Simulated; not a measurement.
**C₆H₁₈MoN₄: a spread of methods and bases**

How do the results and run time of C₆H₁₈MoN₄ respond when the settings are drawn wide?

Computed with an electronic-structure code, Gaussian basis. Level: the settings change from run to run.

## 1. The geometry

The geometry comes from an earlier relaxation with PBE0-D4 in a triple-zeta def2 set; it is a stationary point, not always the lowest conformer. Mo takes a core potential in def2 sets; no spin-orbit term is included.

SMILES `C[N]=[Mo](=[N]C)([N](C)C)[N](C)C`, 29 atoms, charge 0, spin multiplicity 1.

Atoms are counted from 1 here; the program's logs count them from 0.

Bond lengths: C1–N2 1.419 Å, C1–H12 1.097 Å, C1–H13 1.096 Å, C1–H14 1.097 Å, N2–Mo3 1.741 Å, Mo3–N4 1.741 Å, Mo3–N6 1.968 Å, Mo3–N9 1.968 Å, N4–C5 1.419 Å, C5–H15 1.096 Å, C5–H16 1.097 Å, C5–H17 1.097 Å, N6–C7 1.444 Å, N6–C8 1.444 Å, C7–H18 1.100 Å, C7–H19 1.100 Å, C7–H20 1.090 Å, C8–H21 1.100 Å and more. Angles: N2–C1–H12 110.6°, N2–C1–H13 112.1°, N2–C1–H14 110.5°, H12–C1–H13 108.0°, H12–C1–H14 107.5°, H13–C1–H14 108.0°, C1–N2–Mo3 161.5°, N2–Mo3–N4 114.5°, N2–Mo3–N6 107.5°, N2–Mo3–N9 107.4°, N4–Mo3–N6 107.4°, N4–Mo3–N9 107.5°, N6–Mo3–N9 112.6°, Mo3–N4–C5 161.5°, N4–C5–H15 112.1°, N4–C5–H16 110.6°, N4–C5–H17 110.5°, H15–C5–H16 108.0° and more.

## 2. r2SCANh/def2-SVPD

Options: a point charge of -1.00 e beside it.

in.yaml reads:

```yaml
crystal:
  periodic: [false, false, false]
  atoms:
    - {symbol: C, position_ang: [-0.837845, -0.348757, -3.184880]}
    - {symbol: N, position_ang: [-0.361237, -0.104048, -1.870902]}
    - {symbol: Mo, position_ang: [-0.202799, -0.143687, -0.137423]}
    - {symbol: N, position_ang: [-1.380356, -1.137414, 0.673455]}
    - {symbol: C, position_ang: [-2.473105, -2.012752, 0.904086]}
    - {symbol: N, position_ang: [-0.432408, 1.696579, 0.519676]}
    - {symbol: C, position_ang: [-0.108864, 2.876950, -0.247351]}
    - {symbol: C, position_ang: [-0.955119, 2.035331, 1.822807]}
    - {symbol: N, position_ang: [1.575112, -0.878979, 0.274397]}
    - {symbol: C, position_ang: [2.720979, -0.773030, -0.598473]}
    - {symbol: C, position_ang: [1.892562, -1.601419, 1.484198]}
    - {symbol: H, position_ang: [-1.134632, 0.589919, -3.667915]}
    - {symbol: H, position_ang: [-1.703296, -1.020887, -3.190477]}
    - {symbol: H, position_ang: [-0.052333, -0.802880, -3.800721]}
    - {symbol: H, position_ang: [-2.970352, -2.305007, -0.027609]}
    - {symbol: H, position_ang: [-2.135270, -2.925793, 1.408709]}
    - {symbol: H, position_ang: [-3.218925, -1.535043, 1.550596]}
    - {symbol: H, position_ang: [-0.987173, 3.531861, -0.350986]}
    - {symbol: H, position_ang: [0.682493, 3.465267, 0.239881]}
    - {symbol: H, position_ang: [0.235619, 2.607542, -1.245776]}
    - {symbol: H, position_ang: [-0.210213, 2.577973, 2.423174]}
    - {symbol: H, position_ang: [-1.242207, 1.137489, 2.370003]}
    - {symbol: H, position_ang: [-1.840144, 2.683540, 1.735316]}
    - {symbol: H, position_ang: [2.453989, -0.271191, -1.528438]}
    - {symbol: H, position_ang: [3.533362, -0.203431, -0.123730]}
    - {symbol: H, position_ang: [3.120253, -1.768212, -0.846034]}
    - {symbol: H, position_ang: [2.285622, -2.602929, 1.252792]}
    - {symbol: H, position_ang: [1.007094, -1.718338, 2.109007]}
    - {symbol: H, position_ang: [2.659294, -1.076852, 2.073022]}
basis:
  gaussian: {orbitals: def2-SVPD, point_charges: [{charge: -1.00, position_ang: [6.260, 0.786, 0.563]}]}
hamiltonian: {xc: {name: r2SCANh}}
output: {forces: true}
```

The run is started by

```console
dft run in.yaml --threads 11 --pin off --events-out ev --progress --plain --max-ram 174080MiB --backend cuda --devices 0, --max-vram 75GiB
```

Standard output, shortened:

```text
Functional definition: r2SCANh
  name "r2SCANh"
  cite "Bursch, Neugebauer, Ehlert & Grimme, J. Chem. Phys. 156, 134105 (2022) doi:10.1063/5.0086040"
  cite "Furness, Kaplan, Ning, Perdew & Sun, J. Phys. Chem. Lett. 11, 8208 (2020) doi:10.1021/acs.jpclett.0c02405"
  cite "Furness, Kaplan, Ning, Perdew & Sun, J. Phys. Chem. Lett. 11, 9248 (2020) doi:10.1021/acs.jpclett.0c03077"
  parent r2scan
[...]
3172 factors; their error is unknown
[...]
mean field -14317.15089275 eV, -526.1455907952 hartree, gradient 4.4e-5 eV, S^2 0.000000; 0 other end points of the search recorded, 0 dependent functions left out
[...]
reference -14317.15091242 eV, -526.1455915180 hartree; 48, 48 occupied and 330, 330 virtual orbitals, 3172 factors
Total energy: -14317.15091242 eV, -526.1455915180 hartree
Atom 0 at    -0.837845    -0.348757    -3.184880 Å, force     0.127697     0.040415     0.262748 eV/Å
Atom 1 at    -0.361237    -0.104048    -1.870902 Å, force    -0.113473     0.042043    -0.482126 eV/Å
Atom 2 at    -0.202799    -0.143687    -0.137423 Å, force     1.000096    -0.064595     0.254953 eV/Å
Atom 3 at    -1.380356    -1.137414     0.673455 Å, force    -0.443655    -0.290990     0.304599 eV/Å
Atom 4 at    -2.473105    -2.012752     0.904086 Å, force     0.254798     0.179627    -0.051961 eV/Å
Atom 5 at    -0.432408     1.696579     0.519676 Å, force    -0.185909     0.262095     0.072664 eV/Å
[...]
Atom 13 at    -0.052333    -0.802880    -3.800721 Å, force     0.134755    -0.080268    -0.135705 eV/Å
Atom 14 at    -2.970352    -2.305007    -0.027609 Å, force    -0.126240    -0.079264    -0.183562 eV/Å
Atom 15 at    -2.135270    -2.925793     1.408709 Å, force     0.032875    -0.196707     0.100675 eV/Å
Atom 16 at    -3.218925    -1.535043     1.550596 Å, force    -0.173005     0.067265     0.129952 eV/Å
Atom 17 at    -0.987173     3.531861    -0.350986 Å, force    -0.194651     0.125572    -0.016882 eV/Å
Atom 18 at     0.682493     3.465267     0.239881 Å, force     0.135894     0.082932     0.057728 eV/Å
Atom 19 at     0.235619     2.607542    -1.245776 Å, force     0.081802    -0.036305    -0.150898 eV/Å
Atom 20 at    -0.210213     2.577973     2.423174 Å, force     0.125312     0.094119     0.108578 eV/Å
Atom 21 at    -1.242207     1.137489     2.370003 Å, force    -0.043238    -0.155965     0.103187 eV/Å
Atom 22 at    -1.840144     2.683540     1.735316 Å, force    -0.184115     0.136598    -0.020614 eV/Å
Atom 23 at     2.453989    -0.271191    -1.528438 Å, force    -0.054827     0.089355    -0.152708 eV/Å
Atom 24 at     3.533362    -0.203431    -0.123730 Å, force     0.190358     0.031858     0.031193 eV/Å
Atom 25 at     3.120253    -1.768212    -0.846034 Å, force     0.021314    -0.155467    -0.004514 eV/Å
Atom 26 at     2.285622    -2.602929     1.252792 Å, force     0.078872    -0.136482    -0.070925 eV/Å
Atom 27 at     1.007094    -1.718338     2.109007 Å, force    -0.193489    -0.027730     0.120131 eV/Å
Atom 28 at     2.659294    -1.076852     2.073022 Å, force     0.119805     0.056855    -0.014813 eV/Å
Dipole moment:     0.569715     0.022128     0.038268 e Å
```

Wall time 6.5 s (1 × H100 with 11 threads of AMD EPYC 7R13, shared host); peak host memory 1.1 GiB.

Largest force 1.034 eV/Å, dipole 2.74 D.

## 3. r2SCAN0/def2-TZVPD

Set apart from the defaults: high accuracy.

Changes to in.yaml since step 2:

```diff
@@ -33,4 +33,5 @@
 basis:
-  gaussian: {orbitals: def2-SVPD, point_charges: [{charge: -1.00, position_ang: [6.260, 0.786, 0.563]}]}
-hamiltonian: {xc: {name: r2SCANh}}
+  gaussian: {orbitals: def2-TZVPD}
+hamiltonian: {xc: {name: r2SCAN0}}
+accuracy: high
 output: {forces: true}
```

Launched as before.

Standard output, shortened:

```text
Functional definition: r2SCAN0
  name "r2SCAN0"
  cite "Bursch, Neugebauer, Ehlert & Grimme, J. Chem. Phys. 156, 134105 (2022) doi:10.1063/5.0086040"
  cite "Furness, Kaplan, Ning, Perdew & Sun, J. Phys. Chem. Lett. 11, 8208 (2020) doi:10.1021/acs.jpclett.0c02405"
  cite "Furness, Kaplan, Ning, Perdew & Sun, J. Phys. Chem. Lett. 11, 9248 (2020) doi:10.1021/acs.jpclett.0c03077"
  parent r2scan
[...]
9863 factors; integrals over basis functions are off by at most 2.3e-7 eV
[...]
mean field -14328.71242796 eV, -526.5704693774 hartree, gradient 5.6e-8 eV, S^2 0.000000; 0 other end points of the search recorded, 0 dependent functions left out
[...]
reference -14328.71242948 eV, -526.5704694333 hartree; 48, 48 occupied and 524, 524 virtual orbitals, 9863 factors
Total energy: -14328.71242948 eV, -526.5704694333 hartree
[...]
Atom 19 at     0.235619     2.607542    -1.245776 Å, force    -0.046820     0.036277     0.140663 eV/Å
Atom 20 at    -0.210213     2.577973     2.423174 Å, force    -0.098953    -0.069347    -0.089020 eV/Å
Atom 21 at    -1.242207     1.137489     2.370003 Å, force     0.042190     0.124965    -0.077086 eV/Å
Atom 22 at    -1.840144     2.683540     1.735316 Å, force     0.123278    -0.086656     0.004546 eV/Å
Atom 23 at     2.453989    -0.271191    -1.528438 Å, force     0.036548    -0.068711     0.131515 eV/Å
Atom 24 at     3.533362    -0.203431    -0.123730 Å, force    -0.112344    -0.081577    -0.056894 eV/Å
Atom 25 at     3.120253    -1.768212    -0.846034 Å, force    -0.058415     0.132969     0.040274 eV/Å
Atom 26 at     2.285622    -2.602929     1.252792 Å, force    -0.052018     0.139445     0.023891 eV/Å
Atom 27 at     1.007094    -1.718338     2.109007 Å, force     0.123655     0.018547    -0.087749 eV/Å
Atom 28 at     2.659294    -1.076852     2.073022 Å, force    -0.100036    -0.069547    -0.087665 eV/Å
Dipole moment:    -0.046772    -0.033185    -0.032192 e Å
```

Run time: 16 s. Hardware: 1 × H100 with 11 threads of AMD EPYC 7R13, shared host; peak host memory 2.7 GiB.

Largest force 0.156 eV/Å, dipole 0.32 D.

## 4. r2SCAN0/cc-pVTZ-DK

Changes to in.yaml since step 3:

```diff
@@ -33,5 +33,4 @@
 basis:
-  gaussian: {orbitals: def2-TZVPD}
+  gaussian: {orbitals: cc-pVTZ-DK}
 hamiltonian: {xc: {name: r2SCAN0}}
-accuracy: high
 output: {forces: true}
```

Launched as before.

Standard output, shortened:

```text
Functional definition: r2SCAN0
  name "r2SCAN0"
  cite "Bursch, Neugebauer, Ehlert & Grimme, J. Chem. Phys. 156, 134105 (2022) doi:10.1063/5.0086040"
  cite "Furness, Kaplan, Ning, Perdew & Sun, J. Phys. Chem. Lett. 11, 8208 (2020) doi:10.1021/acs.jpclett.0c02405"
  cite "Furness, Kaplan, Ning, Perdew & Sun, J. Phys. Chem. Lett. 11, 9248 (2020) doi:10.1021/acs.jpclett.0c03077"
  parent r2scan
[...]
3550 factors; their error is unknown
[...]
mean field -122640.58125061 eV, -4506.9582321881 hartree, gradient 4.5e-5 eV, S^2 0.000000; 0 other end points of the search recorded, 0 dependent functions left out
[...]
reference -122640.58126808 eV, -4506.9582328301 hartree; 62, 62 occupied and 567, 567 virtual orbitals, 3550 factors
Total energy: -122640.58126808 eV, -4506.9582328301 hartree
Relativity: scalar
[...]
Atom 19 at     0.235619     2.607542    -1.245776 Å, force    -0.057811     0.040483     0.168724 eV/Å
Atom 20 at    -0.210213     2.577973     2.423174 Å, force    -0.118501    -0.082853    -0.103167 eV/Å
Atom 21 at    -1.242207     1.137489     2.370003 Å, force     0.050139     0.148012    -0.095276 eV/Å
Atom 22 at    -1.840144     2.683540     1.735316 Å, force     0.145686    -0.102209     0.007785 eV/Å
Atom 23 at     2.453989    -0.271191    -1.528438 Å, force     0.040525    -0.083232     0.157946 eV/Å
Atom 24 at     3.533362    -0.203431    -0.123730 Å, force    -0.132016    -0.096086    -0.069823 eV/Å
Atom 25 at     3.120253    -1.768212    -0.846034 Å, force    -0.067198     0.158258     0.046434 eV/Å
Atom 26 at     2.285622    -2.602929     1.252792 Å, force    -0.061035     0.164430     0.030704 eV/Å
Atom 27 at     1.007094    -1.718338     2.109007 Å, force     0.146111     0.022530    -0.107893 eV/Å
Atom 28 at     2.659294    -1.076852     2.073022 Å, force    -0.119312    -0.083660    -0.101621 eV/Å
Dipole moment:    -0.048083    -0.034124    -0.033096 e Å
```

Run time: 7.5 s. Hardware: 1 × H100 with 11 threads of AMD EPYC 7R13, shared host; peak host memory 1.6 GiB.

Largest force 0.200 eV/Å, dipole 0.32 D.

## 5. wB97M-V/def2-mTZVP

This run has multiplicity 3, high accuracy.

Changes to in.yaml since step 4:

```diff
@@ -33,4 +33,5 @@
 basis:
-  gaussian: {orbitals: cc-pVTZ-DK}
-hamiltonian: {xc: {name: r2SCAN0}}
-output: {forces: true}
+  gaussian: {orbitals: def2-mTZVP}
+magnetization: {spin_polarized: true, initial_magnetization: 2}
+hamiltonian: {xc: {name: wB97M-V}}
+accuracy: high
```

The command is unchanged.

Standard output, shortened:

```text
Functional definition: wB97M-V
  name "wB97M-V"
  cite "Mardirossian & Head-Gordon, J. Chem. Phys. 144, 214110 (2016) doi:10.1063/1.4952647"
  cite "Becke, J. Chem. Phys. 107, 8554 (1997) doi:10.1063/1.475007"
  cite "Vydrov & Van Voorhis, J. Chem. Phys. 133, 244103 (2010) doi:10.1063/1.3521275"
  # Of w^i u^j: cxij and so on, Table III.
[...]
  gx(w, u) = 1 - cx + cx01*u + cx10*w
  gss(w, u) = css00 + css04*u^4 + css10*w + css20*w^2 + css43*w^4*u^3
  gos(w, u) = cos00 + cos10*w + (cos20 + cos21*u)*w^2 + (cos60 + cos61*u)*w^6
[...]
      + integral(e_c_pw_mod_opposite_spin*gos(b97_w_opposite, b97_u_opposite)) + vv10(b, c)
6026 factors; integrals over basis functions are off by at most 8.4e-7 eV
974 factors; integrals over basis functions are off by at most 2.6e-9 eV
[...]
mean field -14324.02140322 eV, -526.3980773978 hartree, gradient 2.0e-8 eV, S^2 2.018909; 12 other end points of the search recorded, 0 dependent functions left out
reference -14324.02141348 eV, -526.3980777748 hartree; 49, 47 occupied and 228, 230 virtual orbitals, 6026 factors
Total energy: -14324.02141348 eV, -526.3980777748 hartree
```

It took 50 s on 1 × H100 with 11 threads of AMD EPYC 7R13, shared host; peak host memory 3.3 GiB.

⟨S²⟩ 2.019.

## 6. PBE0/STO-3G

Options: a grid of angular degree 11, D3(BJ) with three-body dispersion, relativity set to scalar.

Changes to in.yaml since step 5:

```diff
@@ -33,5 +33,4 @@
 basis:
-  gaussian: {orbitals: def2-mTZVP}
-magnetization: {spin_polarized: true, initial_magnetization: 2}
-hamiltonian: {xc: {name: wB97M-V}}
-accuracy: high
+  gaussian: {orbitals: STO-3G, final_grid: {core_spheres: 5, valence_spheres: 4, degree: 11}}
+hamiltonian: {xc: {name: PBE0}, dispersion: d3bjatm, pseudopotentials: {relativity: scalar}}
+output: {forces: true}
```

The run is started by

```console
dft run in.yaml --threads 11 --pin off --events-out ev --progress --plain --max-ram 174080MiB --backend cpu
```

Standard output, shortened:

```text
Functional definition: PBE0
  name "PBE0"
  cite "Adamo & Barone, J. Chem. Phys. 110, 6158 (1999) doi:10.1063/1.478522"
  cite "Perdew, Burke & Ernzerhof, Phys. Rev. Lett. 77, 3865 (1996) doi:10.1103/PhysRevLett.77.3865"
  parent pbe
[...]
1307 factors; integrals over basis functions are off by at most 3.7e-4 eV
[...]
mean field -120869.44348078 eV, -4441.8701196672 hartree, gradient 6.1e-5 eV, S^2 0.000000; 0 other end points of the search recorded, 0 dependent functions left out
[...]
reference -120869.44356420 eV, -4441.8701227330 hartree; 62, 62 occupied and 33, 33 virtual orbitals, 1307 factors
Total energy: -120870.20738758 eV, -4441.8981927244 hartree
Relativity: scalar
Atom 0 at    -0.837845    -0.348757    -3.184880 Å, force    -0.314994    -0.101890    -1.564395 eV/Å
Atom 1 at    -0.361237    -0.104048    -1.870902 Å, force     0.829549     0.198109     4.723875 eV/Å
[...]
Atom 19 at     0.235619     2.607542    -1.245776 Å, force     0.132483    -0.158168    -0.370316 eV/Å
Atom 20 at    -0.210213     2.577973     2.423174 Å, force     0.178665     0.196532     0.210821 eV/Å
Atom 21 at    -1.242207     1.137489     2.370003 Å, force    -0.094631    -0.379734     0.175478 eV/Å
Atom 22 at    -1.840144     2.683540     1.735316 Å, force    -0.239038     0.182753     0.092334 eV/Å
Atom 23 at     2.453989    -0.271191    -1.528438 Å, force    -0.151643     0.203547    -0.345681 eV/Å
Atom 24 at     3.533362    -0.203431    -0.123730 Å, force     0.288826     0.137351     0.112423 eV/Å
Atom 25 at     3.120253    -1.768212    -0.846034 Å, force     0.194027    -0.215154    -0.123729 eV/Å
Atom 26 at     2.285622    -2.602929     1.252792 Å, force     0.129892    -0.260797     0.024823 eV/Å
Atom 27 at     1.007094    -1.718338     2.109007 Å, force    -0.370083    -0.011662     0.206127 eV/Å
Atom 28 at     2.659294    -1.076852     2.073022 Å, force     0.248599     0.105496     0.203545 eV/Å
Dipole moment:    -0.037124    -0.026301    -0.025542 e Å
```

Wall time 1.6 s (11 threads of AMD EPYC 7R13, shared host); peak memory 0.37 GiB.

Largest force 4.801 eV/Å, dipole 0.25 D.

## 7. B97/def2-TZVP

Set apart from the defaults: atoms shaken by 0.08 Å.

in.yaml reads:

```yaml
crystal:
  periodic: [false, false, false]
  atoms:
    - {symbol: C, position_ang: [-0.799459, -0.391049, -3.150642]}
    - {symbol: N, position_ang: [-0.373379, -0.007471, -1.930737]}
    - {symbol: Mo, position_ang: [-0.215491, -0.144244, -0.061180]}
    - {symbol: N, position_ang: [-1.293878, -1.207014, 0.722574]}
    - {symbol: C, position_ang: [-2.436957, -2.245997, 0.810023]}
    - {symbol: N, position_ang: [-0.471752, 1.584548, 0.503014]}
    - {symbol: C, position_ang: [-0.270642, 2.724907, -0.178834]}
    - {symbol: C, position_ang: [-1.089233, 2.082944, 1.795623]}
    - {symbol: N, position_ang: [1.559576, -0.685078, 0.339581]}
    - {symbol: C, position_ang: [2.809791, -0.747502, -0.592513]}
    - {symbol: C, position_ang: [1.768202, -1.530572, 1.484886]}
    - {symbol: H, position_ang: [-1.044570, 0.694998, -3.617782]}
    - {symbol: H, position_ang: [-1.675954, -1.037045, -3.114474]}
    - {symbol: H, position_ang: [0.066921, -0.783981, -3.811579]}
    - {symbol: H, position_ang: [-3.025244, -2.351879, 0.063404]}
    - {symbol: H, position_ang: [-2.050725, -2.981810, 1.243293]}
    - {symbol: H, position_ang: [-3.208912, -1.567469, 1.512332]}
    - {symbol: H, position_ang: [-0.992458, 3.478265, -0.436180]}
    - {symbol: H, position_ang: [0.601393, 3.418539, 0.134340]}
    - {symbol: H, position_ang: [0.241954, 2.625226, -1.271321]}
    - {symbol: H, position_ang: [-0.192935, 2.483689, 2.365432]}
    - {symbol: H, position_ang: [-1.288413, 1.188190, 2.311620]}
    - {symbol: H, position_ang: [-1.681916, 2.623097, 1.632309]}
    - {symbol: H, position_ang: [2.385174, -0.336381, -1.619715]}
    - {symbol: H, position_ang: [3.606886, -0.300519, -0.123740]}
    - {symbol: H, position_ang: [3.192554, -1.849547, -0.829904]}
    - {symbol: H, position_ang: [2.280731, -2.630031, 1.318834]}
    - {symbol: H, position_ang: [1.149250, -1.567510, 2.177818]}
    - {symbol: H, position_ang: [2.778853, -1.108582, 1.913064]}
basis:
  gaussian: {orbitals: def2-TZVP}
hamiltonian: {xc: {name: B97}}
output: {forces: true}
```

The run is started by

```console
dft run in.yaml --threads 11 --pin off --events-out ev --progress --plain --max-ram 174080MiB --backend cuda --devices 0, --max-vram 75GiB
```

Standard output, shortened:

```text
Functional definition: B97
  name "B97"
  cite "Becke, J. Chem. Phys. 107, 8554 (1997) doi:10.1063/1.475007"
[...]
      + integral(e_c_pw_opposite_spin*poly(b97_u_opposite, cos0, cos1, cos2))
2863 factors; their error is unknown
[...]
mean field -14326.01966142 eV, -526.4715120322 hartree, gradient 2.1e-5 eV, S^2 0.000000; 0 other end points of the search recorded, 0 dependent functions left out
[...]
reference -14326.01971041 eV, -526.4715138325 hartree; 48, 48 occupied and 410, 410 virtual orbitals, 2863 factors
Total energy: -14326.01971041 eV, -526.4715138325 hartree
Atom 0 at    -0.799459    -0.391049    -3.150642 Å, force     0.309981     2.460470    -3.291114 eV/Å
Atom 1 at    -0.373379    -0.007471    -1.930737 Å, force     1.587256    -0.735465     6.570917 eV/Å
Atom 2 at    -0.215491    -0.144244    -0.061180 Å, force     0.112978    -0.855242    -6.837369 eV/Å
[...]
Atom 19 at     0.241954     2.625226    -1.271321 Å, force    -1.355945    -0.677298     1.921792 eV/Å
Atom 20 at    -0.192935     2.483689     2.365432 Å, force    -1.176743     0.293858    -0.383471 eV/Å
Atom 21 at    -1.288413     1.188190     2.311620 Å, force    -1.273297    -0.800763     1.038716 eV/Å
Atom 22 at    -1.681916     2.623097     1.632309 Å, force   -15.567703    13.859048    -3.825023 eV/Å
Atom 23 at     2.385174    -0.336381    -1.619715 Å, force     1.556087    -0.387850     2.127412 eV/Å
Atom 24 at     3.606886    -0.300519    -0.123740 Å, force     1.885409     1.751060     0.801174 eV/Å
Atom 25 at     3.192554    -1.849547    -0.829904 Å, force    -1.192051     1.771466     0.677893 eV/Å
Atom 26 at     2.280731    -2.630031     1.318834 Å, force    -1.910759     1.890783    -0.381706 eV/Å
Atom 27 at     1.149250    -1.567510     2.177818 Å, force    -6.131205    -0.136429     5.950157 eV/Å
Atom 28 at     2.778853    -1.108582     1.913064 Å, force    -1.564701    -0.370014     0.240689 eV/Å
Dipole moment:    -0.108072    -0.095912     0.187835 e Å
```

Wall time 6 s (1 × H100 with 11 threads of AMD EPYC 7R13, shared host); peak host memory 1.2 GiB.

Largest force 23.700 eV/Å, dipole 1.14 D.

(Part 1 of 2 ends here.)
